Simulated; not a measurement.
# TlF: a listed cell, distorted in several ways

A set of self-consistent runs on TlF under moves of single atoms, swapped elements, distortions that keep the symmetry, to map its energy surface near the listed cell.

Program: an electronic-structure code. Level of theory: DFT PBEsol, scalar-relativistic, plane waves, PAW. These are calculated values, not measurements.

### Step 1. The structure to begin with

The structure is tetragonal, space group I4/mmm (No. 139). The conventional cell has a = 3.771 Å, b = 3.771 Å, c = 6.115 Å, α = 90.00°, β = 90.00°, γ = 90.00°. Tl (site symmetry 4/mmm) is surrounded by 6 F at 2.67 to 3.06 Å. F (site symmetry 4/mmm) is surrounded by 6 Tl at 2.67 to 3.06 Å.

As a file:

```
CELL_PARAMETERS angstrom
-1.88550 1.88550 3.05750
1.88550 -1.88550 3.05750
1.88550 1.88550 -3.05750
ATOMIC_POSITIONS crystal
Tl 0.00000 0.00000 0.00000
F 0.50000 0.50000 0.00000
```

The structure comes from the Crystallography Open Database.

### Step 2. Substitution of an element: F → I, probe on a coarse mesh

Against the listed cell: I takes all sites of F, and lengths are scaled by 1.244 as a first guess of the size; strain xx, yy, zz, yz, xz, xy = +1.6, +1.6, +1.6, +0.0, +0.0, +0.0 %.

Contents of input.yaml:

```yaml
crystal:
  lattice:
    - [-2.381529574, 2.381529574, 3.8618545067]
    - [2.381529574, -2.381529574, 3.8618545067]
    - [2.381529574, 2.381529574, -3.8618545067]
  atoms:
    - { symbol: Tl, position: [0.0, 0.0, 0.0] }
    - { symbol: I, position: [0.5, 0.5, 0.0] }
basis:
  ecutwfc: 420
kpoints:
  mp_grid: { grid: [6, 6, 6] }
hamiltonian:
  xc: pbesol
scf:
  occupations: { method: gaussian, width: 0.1 }
output:
  forces: true
  stress: true
  eigenvalues: true
```

Started as:

```sh
dft run input.yaml --threads 1 --pin off --max-ram 1331MiB --backend cpu --events-out ev --progress --plain --runs-dir out
```

The log of the run (excerpt; [...] marks lines left out):

```text
Warning: RAYON_NUM_THREADS=1 ignored (pool sized by the plan → 1); use --threads N
[...]
Pseudopotentials: kind: paw
Pseudopotential: Tl, paw, valence charge 13, recommended cutoff 420 eV (normal), Tl.paw
Pseudopotential: I, paw, valence charge 17, recommended cutoff 420 eV (normal), I.paw
Functional definition: PBEsol
[...]
Crystal: 2 atoms, lattice volume = 87.613 Å³
Basis set: ecut = 420 eV, 1677 PW (Γ), exchange–correlation on 72×72×72 points (8 copies of the dense FFT grid, shifted against one another)
Bands: 19, of which v1, the nominal top of the filled ones, is band 15 counted from 1 (14 counted from 0)
Symmetry: 16 space group operations
Space group: I4/mmm (ITA 139), of the structure as read, at distance tolerance 4.4e-5 Å
k-points: 30 of 216
[...]
SCF iter   1: F=—  HF=-18729.033984 eV  |F-HF|=—  |Δ(HF+E_count)|=         —  Δρ=2.11e-3  dr2=5.67e-3  ethr=1.77e-3  ⟨swp⟩=6.6  Hψ=3054  notcnv=0
[...]
SCF iter   6: F=-18729.030844 eV  HF=-18729.030844 eV  |F-HF|=3.54e-9  |Δ(HF+E_count)|=   1.21e-7  Δρ=3.20e-6  dr2=6.78e-9  ethr=3.33e-10  ⟨swp⟩=6.9  Hψ=2665  notcnv=0
[...]
SCF converged after 6 iterations
Free energy (F): -18729.030844 eV
[...]
E sigma→0 (E₀):  -18729.030844 eV
Fermi energy:    5.530357 eV
[...]
--- Forces (eV/Å), atoms counted from 1 ---
  atom   1  Tl     0.00000000    -0.00000000    -0.00000000
  atom   2  I      0.00000000     0.00000000     0.00000000
[...]
--- Stress (GPa, compression-positive) ---
        0.759126       0.000000      -0.000000
        0.000000       0.759126      -0.000000
        0.000000       0.000000      -2.154597
  P = ⅓ Tr σ = -0.2121 GPa (-2.121 kbar)
--- Band table (eV; the first three rows and the last of 30) ---
  k-point 0: bands = ["-39.4725", "-39.4707", "-39.4588", "-39.4588", "-39.4556", "-7.4240", "-5.7383", "-5.7383", "-5.7310", "-5.7226", "-5.7221", "0.3377", "2.9481", "2.9481", "3.3632", "8.8018", "10.3159", "10.3159", "10.8294"]
[...]
```

Run time: 5.2 s. Hardware: 1 thread of an x86-64 CPU, shared host; peak memory 0.39 GiB.

### Step 3. Substitution of an element: F → I

input.yaml, as its differences from that of step 2:

```diff
@@ -11,3 +11,3 @@
 kpoints:
-  mp_grid: { grid: [6, 6, 6] }
+  mp_grid: { grid: [8, 8, 8] }
 hamiltonian:
@@ -15,3 +15,3 @@
 scf:
-  occupations: { method: gaussian, width: 0.1 }
+  occupations: { method: gaussian, width: 0.02 }
 output:
@@ -20 +20,2 @@
   eigenvalues: true
+  populations: true
```

Started as:

```sh
dft run input.yaml --threads 1 --pin off --max-ram 1331MiB --backend cpu --events-out ev --progress --plain --runs-dir out
```

The log of the run (excerpt; [...] marks lines left out):

```text
Warning: RAYON_NUM_THREADS=1 ignored (pool sized by the plan → 1); use --threads N
[...]
Pseudopotentials: kind: paw
Pseudopotential: Tl, paw, valence charge 13, recommended cutoff 420 eV (normal), Tl.paw
Pseudopotential: I, paw, valence charge 17, recommended cutoff 420 eV (normal), I.paw
Functional definition: PBEsol
[...]
Crystal: 2 atoms, lattice volume = 87.613 Å³
Basis set: ecut = 420 eV, 1677 PW (Γ), exchange–correlation on 72×72×72 points (8 copies of the dense FFT grid, shifted against one another)
Bands: 19, of which v1, the nominal top of the filled ones, is band 15 counted from 1 (14 counted from 0)
Symmetry: 16 space group operations
Space group: I4/mmm (ITA 139), of the structure as read, at distance tolerance 4.4e-5 Å
k-points: 59 of 512
[...]
SCF iter   1: F=—  HF=-18729.033937 eV  |F-HF|=—  |Δ(HF+E_count)|=         —  Δρ=2.11e-3  dr2=5.66e-3  ethr=1.77e-3  ⟨swp⟩=7.4  Hψ=6141  notcnv=0
[...]
SCF converged after 6 iterations
Free energy (F): -18729.030962 eV
[...]
E sigma→0 (E₀):  -18729.030962 eV
Fermi energy:    5.530354 eV
[...]
--- Forces (eV/Å), atoms counted from 1 ---
  atom   1  Tl     0.00000000     0.00000000    -0.00000000
  atom   2  I     -0.00000000     0.00000000     0.00000000
[...]
--- Stress (GPa, compression-positive) ---
        0.756078       0.000000      -0.000000
        0.000000       0.756078      -0.000000
        0.000000      -0.000000      -2.153086
  P = ⅓ Tr σ = -0.2136 GPa (-2.136 kbar)
--- Band table (eV; the first three rows and the last of 59) ---
  k-point 0: bands = ["-39.4726", "-39.4707", "-39.4588", "-39.4588", "-39.4556", "-7.4240", "-5.7384", "-5.7384", "-5.7311", "-5.7226", "-5.7221", "0.3377", "2.9481", "2.9481", "3.3632", "8.8018", "10.3159", "10.3159", "10.8294"]
[...]
--- Löwdin populations: 2 sites ---
  site symbol       q [e]
     0     Tl     12.9178
     1      I     17.0557
  spilling = 0.000884 (of n_electrons = 30.000000)
```

It took 12 s on 1 thread of an x86-64 CPU, shared host; peak memory 0.41 GiB.

By site:

| atom | Löwdin electrons |
| --- | --- |
| Tl1 | 12.92 |
| I2 | 17.06 |

### Step 4. Again, with eigensolver.kind davidson

input.yaml, as its differences from that of step 3:

```diff
@@ -16,6 +16,6 @@
   occupations: { method: gaussian, width: 0.02 }
+  eigensolver: { kind: davidson }
 output:
   forces: true
+  eigenvalues: true
   stress: true
-  eigenvalues: true
-  populations: true
```

Started as:

```sh
dft run input.yaml --threads 1 --pin off --max-ram 1331MiB --backend cpu --events-out ev --progress --plain --runs-dir out
```

The log of the run (excerpt; [...] marks lines left out):

```text
Warning: RAYON_NUM_THREADS=1 ignored (pool sized by the plan → 1); use --threads N
[...]
Pseudopotentials: kind: paw
Pseudopotential: Tl, paw, valence charge 13, recommended cutoff 420 eV (normal), Tl.paw
Pseudopotential: I, paw, valence charge 17, recommended cutoff 420 eV (normal), I.paw
Functional definition: PBEsol
[...]
Crystal: 2 atoms, lattice volume = 87.613 Å³
Basis set: ecut = 420 eV, 1677 PW (Γ), exchange–correlation on 72×72×72 points (8 copies of the dense FFT grid, shifted against one another)
Bands: 19, of which v1, the nominal top of the filled ones, is band 15 counted from 1 (14 counted from 0)
Symmetry: 16 space group operations
Space group: I4/mmm (ITA 139), of the structure as read, at distance tolerance 4.4e-5 Å
k-points: 59 of 512
[...]
SCF iter   1: F=—  HF=-18729.032212 eV  |F-HF|=—  |Δ(HF+E_count)|=         —  Δρ=2.26e-3  dr2=6.77e-3  ethr=1.77e-3  ⟨swp⟩=10.2  Hψ=4717  notcnv=0
[...]
SCF iter   6: F=-18729.030962 eV  HF=-18729.030962 eV  |F-HF|=4.30e-8  |Δ(HF+E_count)|=   2.25e-7  Δρ=8.24e-6  dr2=4.04e-8  ethr=4.32e-10  ⟨swp⟩=4.2  Hψ=3046  notcnv=0
[...]
SCF converged after 6 iterations
Free energy (F): -18729.030962 eV
[...]
E sigma→0 (E₀):  -18729.030962 eV
Fermi energy:    5.530322 eV
[...]
--- Forces (eV/Å), atoms counted from 1 ---
  atom   1  Tl     0.00000000     0.00000000     0.00000000
  atom   2  I     -0.00000000     0.00000000     0.00000000
[...]
--- Stress (GPa, compression-positive) ---
        0.756026       0.000000       0.000000
        0.000000       0.756026       0.000000
        0.000000      -0.000000      -2.153120
  P = ⅓ Tr σ = -0.2137 GPa (-2.137 kbar)
--- Band table (eV; the first three rows and the last of 59) ---
  k-point 0: bands = ["-39.4728", "-39.4709", "-39.4590", "-39.4590", "-39.4558", "-7.4240", "-5.7387", "-5.7387", "-5.7314", "-5.7229", "-5.7224", "0.3376", "2.9481", "2.9481", "3.3632", "8.8018", "10.3159", "10.3159"]
[...]
```

Run time: 16 s. Hardware: 1 thread of an x86-64 CPU, shared host; peak memory 0.4 GiB.

| run | ending | energy change | pressure (GPa) | gap (eV) | force (eV/Å) | cycles | time |
| --- | --- | --- | --- | --- | --- | --- | --- |
| step 3 | converged | 0 | -0.2 | 1.81 | 0.00 | 6 | 12 s |
| variant | converged | 0.0 meV/atom | -0.2 | 1.81 | 0.00 | 6 | 16 s |

With the changed solver the energy agrees within 0.5 meV/atom. Cost: the same number of cycles.

### Step 5. Strain and moves within the space group

What differs from the listed cell: strain xx, yy, zz, yz, xz, xy = +0.1, +0.1, -1.4, +0.0, +0.0, +0.0 %.

Contents of input.yaml:

```yaml
crystal:
  lattice:
    - [-1.88749863, 1.88749863, 3.01487845]
    - [1.88749863, -1.88749863, 3.01487845]
    - [1.88749863, 1.88749863, -3.01487845]
  atoms:
    - { symbol: Tl, position: [0.0, 0.0, 0.0] }
    - { symbol: F, position: [0.5, 0.5, 0.0] }
basis:
  ecutwfc: 420
kpoints:
  mp_grid: { grid: [10, 10, 10] }
hamiltonian:
  xc: pbesol
scf:
  occupations: { method: gaussian, width: 0.02 }
output:
  forces: true
  stress: true
  eigenvalues: true
```

Started as:

```sh
dft run input.yaml --threads 1 --pin off --max-ram 1331MiB --backend cpu --events-out ev --progress --plain --runs-dir out
```

The log of the run (excerpt; [...] marks lines left out):

```text
Warning: RAYON_NUM_THREADS=1 ignored (pool sized by the plan → 1); use --threads N
[...]
Pseudopotentials: kind: paw
Pseudopotential: Tl, paw, valence charge 13, recommended cutoff 420 eV (normal), Tl.paw
Pseudopotential: F, paw, valence charge 7, recommended cutoff 420 eV (normal), F.paw
Functional definition: PBEsol
[...]
Crystal: 2 atoms, lattice volume = 42.964 Å³
Basis set: ecut = 420 eV, 815 PW (Γ), exchange–correlation on 54×54×54 points (8 copies of the dense FFT grid, shifted against one another)
Bands: 14, of which v1, the nominal top of the filled ones, is band 10 counted from 1 (9 counted from 0)
Symmetry: 16 space group operations
Space group: I4/mmm (ITA 139), of the structure as read, at distance tolerance 3.5e-5 Å
k-points: 102 of 1000
[...]
SCF iter   1: F=—  HF=-12096.514669 eV  |F-HF|=—  |Δ(HF+E_count)|=         —  Δρ=1.27e-2  dr2=5.02e-2  ethr=1.77e-3  ⟨swp⟩=6.0  Hψ=7683  notcnv=0
[...]
SCF iter   6: F=-12096.501340 eV  HF=-12096.501340 eV  |F-HF|=5.27e-9  |Δ(HF+E_count)|=   2.62e-8  Δρ=6.85e-6  dr2=8.33e-9  ethr=5.00e-10  ⟨swp⟩=4.9  Hψ=5887  notcnv=0
[...]
SCF converged after 6 iterations
Free energy (F): -12096.501340 eV
[...]
E sigma→0 (E₀):  -12096.501340 eV
Fermi energy:    6.496155 eV
[...]
--- Forces (eV/Å), atoms counted from 1 ---
  atom   1  Tl     0.00000000     0.00000000     0.00000000
  atom   2  F      0.00000000    -0.00000000    -0.00000000
[...]
--- Stress (GPa, compression-positive) ---
        1.844486       0.000000       0.000000
        0.000000       1.844486       0.000000
        0.000000      -0.000000      -2.122660
  P = ⅓ Tr σ = 0.5221 GPa (5.221 kbar)
--- Band table (eV; the first three rows and the last of 102) ---
  k-point 0: bands = ["-15.5646", "-3.9912", "-3.9338", "-3.9338", "-3.9088", "-3.7591", "0.5331", "2.7204", "2.7204", "2.9949", "14.3451", "15.9205", "15.9205", "17.6431"]
[...]
```

Run time: 6.7 s. Hardware: 1 thread of an x86-64 CPU, shared host; peak memory 0.36 GiB.

### Step 6. The same system, input altered

input.yaml, as its differences from that of step 5:

```diff
@@ -16,5 +16,7 @@
   occupations: { method: gaussian, width: 0.02 }
+  convergence: { dr2_threshold: 1.0e-16 }
+  max_iter: 60
 output:
   forces: true
+  eigenvalues: true
   stress: true
-  eigenvalues: true
```

Started as:

```sh
dft run input.yaml --threads 1 --pin off --max-ram 1331MiB --backend cpu --events-out ev --progress --plain --runs-dir out
```

The log of the run (excerpt; [...] marks lines left out):

```text
Warning: RAYON_NUM_THREADS=1 ignored (pool sized by the plan → 1); use --threads N
[...]
Pseudopotentials: kind: paw
Pseudopotential: Tl, paw, valence charge 13, recommended cutoff 420 eV (normal), Tl.paw
Pseudopotential: F, paw, valence charge 7, recommended cutoff 420 eV (normal), F.paw
Functional definition: PBEsol
[...]
Crystal: 2 atoms, lattice volume = 42.964 Å³
Basis set: ecut = 420 eV, 815 PW (Γ), exchange–correlation on 54×54×54 points (8 copies of the dense FFT grid, shifted against one another)
Bands: 14, of which v1, the nominal top of the filled ones, is band 10 counted from 1 (9 counted from 0)
Symmetry: 16 space group operations
Space group: I4/mmm (ITA 139), of the structure as read, at distance tolerance 3.5e-5 Å
k-points: 102 of 1000
[...]
SCF iter   1: F=—  HF=-12096.514669 eV  |F-HF|=—  |Δ(HF+E_count)|=         —  Δρ=1.27e-2  dr2=5.02e-2  ethr=1.77e-3  ⟨swp⟩=6.0  Hψ=7683  notcnv=0
[...]
SCF iter  10: F=-12096.501340 eV  HF=-12096.501340 eV  |F-HF|=3.64e-12  |Δ(HF+E_count)|=    0.00e0  Δρ=5.56e-10  dr2=6.44e-17  ethr=1.00e-12  ⟨swp⟩=2.0  Hψ=4204  notcnv=0
[...]
SCF converged after 10 iterations
Free energy (F): -12096.501340 eV
[...]
E sigma→0 (E₀):  -12096.501340 eV
Fermi energy:    6.496098 eV
[...]
--- Forces (eV/Å), atoms counted from 1 ---
  atom   1  Tl     0.00000000     0.00000000     0.00000000
  atom   2  F      0.00000000     0.00000000     0.00000000
[...]
--- Stress (GPa, compression-positive) ---
        1.844280       0.000000       0.000000
        0.000000       1.844280      -0.000000
        0.000000       0.000000      -2.122793
  P = ⅓ Tr σ = 0.5219 GPa (5.219 kbar)
--- Band table (eV; the first three rows and the last of 102) ---
  k-point 0: bands = ["-15.5647", "-3.9913", "-3.9339", "-3.9339", "-3.9089", "-3.7592", "0.5331", "2.7204", "2.7204", "2.9950", "14.3451", "15.9205", "15.9205", "17.6429"]
[...]
```

It took 8.3 s on 1 thread of an x86-64 CPU, shared host; peak memory 0.36 GiB.

### Step 7. Checking the result

The program finished normally. That alone doesn't make the input a sound one.

Look at the input: scf.convergence.dr2_threshold is 1.0e-16. The danger in general: threshold out of reach. Here it did no harm, as the sound run's energy shows (within 1 meV an atom).

The way back: delete scf.convergence.dr2_threshold (the default then holds).

| run | ending | energy change | pressure (GPa) | gap (eV) | force (eV/Å) | cycles | time |
| --- | --- | --- | --- | --- | --- | --- | --- |
| step 5 | converged | 0 | 0.5 | 1.82 | 0.00 | 6 | 6.7 s |
| altered | converged | 0.0 meV/atom | 0.5 | 1.82 | 0.00 | 10 | 8.3 s |

Same state: the changed convergence setting leaves the energy within 0.5 meV/atom. Cost: 10 SCF cycles against 6.

### Step 8. A single atom displaced

Against the listed cell: atom 2 (F) moved by 0.23 Å.

Contents of input.yaml:

```yaml
crystal:
  lattice:
    - [-1.8855, 1.8855, 3.0575]
    - [1.8855, -1.8855, 3.0575]
    - [1.8855, 1.8855, -3.0575]
  atoms:
    - { symbol: Tl, position: [0.0, 0.0, 0.0] }
    - { symbol: F, position: [0.460182507, 0.5403018387, -0.0171280827] }
basis:
  ecutwfc: 420
kpoints:
  mp_grid: { grid: [10, 10, 10] }
hamiltonian:
  xc: pbesol
scf:
  occupations: { method: gaussian, width: 0.02 }
output:
  forces: true
  stress: true
  eigenvalues: true
```

Started as:

```sh
dft run input.yaml --threads 1 --pin off --max-ram 1331MiB --backend cpu --events-out ev --progress --plain --runs-dir out
```

The log of the run (excerpt; [...] marks lines left out):

```text
Warning: RAYON_NUM_THREADS=1 ignored (pool sized by the plan → 1); use --threads N
[...]
Pseudopotentials: kind: paw
Pseudopotential: Tl, paw, valence charge 13, recommended cutoff 420 eV (normal), Tl.paw
Pseudopotential: F, paw, valence charge 7, recommended cutoff 420 eV (normal), F.paw
Functional definition: PBEsol
[...]
Crystal: 2 atoms, lattice volume = 43.479 Å³
Basis set: ecut = 420 eV, 831 PW (Γ), exchange–correlation on 60×60×60 points (8 copies of the dense FFT grid, shifted against one another)
Bands: 14, of which v1, the nominal top of the filled ones, is band 10 counted from 1 (9 counted from 0)
Symmetry: 1 space group operations
Space group: P1 (ITA 1), of the structure as read, at distance tolerance 3.5e-5 Å
k-points: 504 of 1000 (time reversal used)
[...]
SCF iter   1: F=—  HF=-12096.487425 eV  |F-HF|=—  |Δ(HF+E_count)|=         —  Δρ=1.25e-2  dr2=4.94e-2  ethr=1.77e-3  ⟨swp⟩=6.0  Hψ=38016  notcnv=0
[...]
SCF iter   6: F=-12096.474353 eV  HF=-12096.474353 eV  |F-HF|=1.11e-8  |Δ(HF+E_count)|=   1.01e-7  Δρ=7.89e-6  dr2=2.04e-8  ethr=5.00e-10  ⟨swp⟩=5.0  Hψ=31588  notcnv=0
[...]
SCF converged after 6 iterations
Free energy (F): -12096.474353 eV
[...]
E sigma→0 (E₀):  -12096.474353 eV
Fermi energy:    6.390426 eV
[...]
--- Forces (eV/Å), atoms counted from 1 ---
  atom   1  Tl     0.12291407    -0.16493752    -0.02612825
  atom   2  F     -0.12293163     0.16495867     0.02613146
[...]
--- Stress (GPa, compression-positive) ---
        2.636268      -0.727242      -0.003752
       -0.727242       2.602648       0.002447
       -0.003752       0.002447      -2.095693
  P = ⅓ Tr σ = 1.0477 GPa (10.477 kbar)
--- Band table (eV; the first three rows and the last of 504) ---
  k-point 0: bands = ["-15.7620", "-4.1163", "-4.0523", "-4.0439", "-4.0383", "-3.8986", "0.4419", "2.5572", "2.5918", "2.8430", "13.9937", "15.5269", "15.9088", "17.4859"]
[...]
```

Wall time 46 s (1 thread of an x86-64 CPU, shared host); peak memory 0.63 GiB.

### Step 9. One atom moved

What differs from the listed cell: atom 2 (F) moved by 0.09 Å.

input.yaml, as its differences from that of step 8:

```diff
@@ -7,3 +7,3 @@
     - { symbol: Tl, position: [0.0, 0.0, 0.0] }
-    - { symbol: F, position: [0.460182507, 0.5403018387, -0.0171280827] }
+    - { symbol: F, position: [0.5149628258, 0.4816082779, 0.0009864757] }
 basis:
```

Started as:

```sh
dft run input.yaml --threads 1 --pin off --max-ram 1331MiB --backend cpu --events-out ev --progress --plain --runs-dir out
```

The log of the run (excerpt; [...] marks lines left out):

```text
Warning: RAYON_NUM_THREADS=1 ignored (pool sized by the plan → 1); use --threads N
[...]
Pseudopotentials: kind: paw
Pseudopotential: Tl, paw, valence charge 13, recommended cutoff 420 eV (normal), Tl.paw
Pseudopotential: F, paw, valence charge 7, recommended cutoff 420 eV (normal), F.paw
Functional definition: PBEsol
[...]
Crystal: 2 atoms, lattice volume = 43.479 Å³
Basis set: ecut = 420 eV, 831 PW (Γ), exchange–correlation on 60×60×60 points (8 copies of the dense FFT grid, shifted against one another)
Bands: 14, of which v1, the nominal top of the filled ones, is band 10 counted from 1 (9 counted from 0)
Symmetry: 1 space group operations
Space group: P1 (ITA 1), of the structure as read, at distance tolerance 3.5e-5 Å
k-points: 504 of 1000 (time reversal used)
[...]
SCF iter   1: F=—  HF=-12096.502700 eV  |F-HF|=—  |Δ(HF+E_count)|=         —  Δρ=1.26e-2  dr2=5.02e-2  ethr=1.77e-3  ⟨swp⟩=6.0  Hψ=38082  notcnv=0
[...]
SCF iter   6: F=-12096.489429 eV  HF=-12096.489429 eV  |F-HF|=8.19e-9  |Δ(HF+E_count)|=   1.25e-8  Δρ=7.48e-6  dr2=1.29e-8  ethr=5.00e-10  ⟨swp⟩=4.9  Hψ=30744  notcnv=0
[...]
SCF converged after 6 iterations
Free energy (F): -12096.489429 eV
[...]
E sigma→0 (E₀):  -12096.489429 eV
Fermi energy:    6.373899 eV
[...]
--- Forces (eV/Å), atoms counted from 1 ---
  atom   1  Tl    -0.03970761     0.04193080     0.00659816
  atom   2  F      0.03966317    -0.04188422    -0.00659899
[...]
--- Stress (GPa, compression-positive) ---
        1.848356      -0.124011       0.000804
       -0.124011       1.848254      -0.000858
        0.000804      -0.000858      -2.300917
  P = ⅓ Tr σ = 0.4652 GPa (4.652 kbar)
--- Band table (eV; the first three rows and the last of 504) ---
  k-point 0: bands = ["-15.6846", "-4.1263", "-4.0633", "-4.0618", "-4.0495", "-3.8898", "0.4321", "2.5950", "2.5981", "2.8883", "14.0145", "15.7157", "15.7860", "17.5131"]
[...]
```

Wall time 45 s (1 thread of an x86-64 CPU, shared host); peak memory 0.63 GiB.

Sizes of the forces (eV/Å): Tl1 0.06, F2 0.06.

### Step 10. Results

| step | case | energy (meV/atom) | pressure (GPa) | largest force (eV/Å) | gap on the mesh (eV) |
| --- | --- | --- | --- | --- | --- |
| 3 | substitution of an element: F → I | n/a | -0.2 | 0.00 | 1.81 |
| 5 | strain and moves within the space group | +0.0 | 0.5 | 0.00 | 1.82 |
| 8 | a single atom displaced | +13.5 | 1.0 | 0.21 | 1.89 |
| 9 | one atom moved | +6.0 | 0.5 | 0.06 | 1.86 |

Energies are counted from step 5, with the smearing taken to zero. Other atoms or functionals have another zero of energy (n/a). 

Among the distorted cells of the listed formula and level the largest force, 0.21 eV/Å, acts on F2 in step 8. Among the distorted cells the gap runs from 1.82 eV to 1.89 eV. Spin-orbit coupling is left out, which matters for the bands of I, Tl.
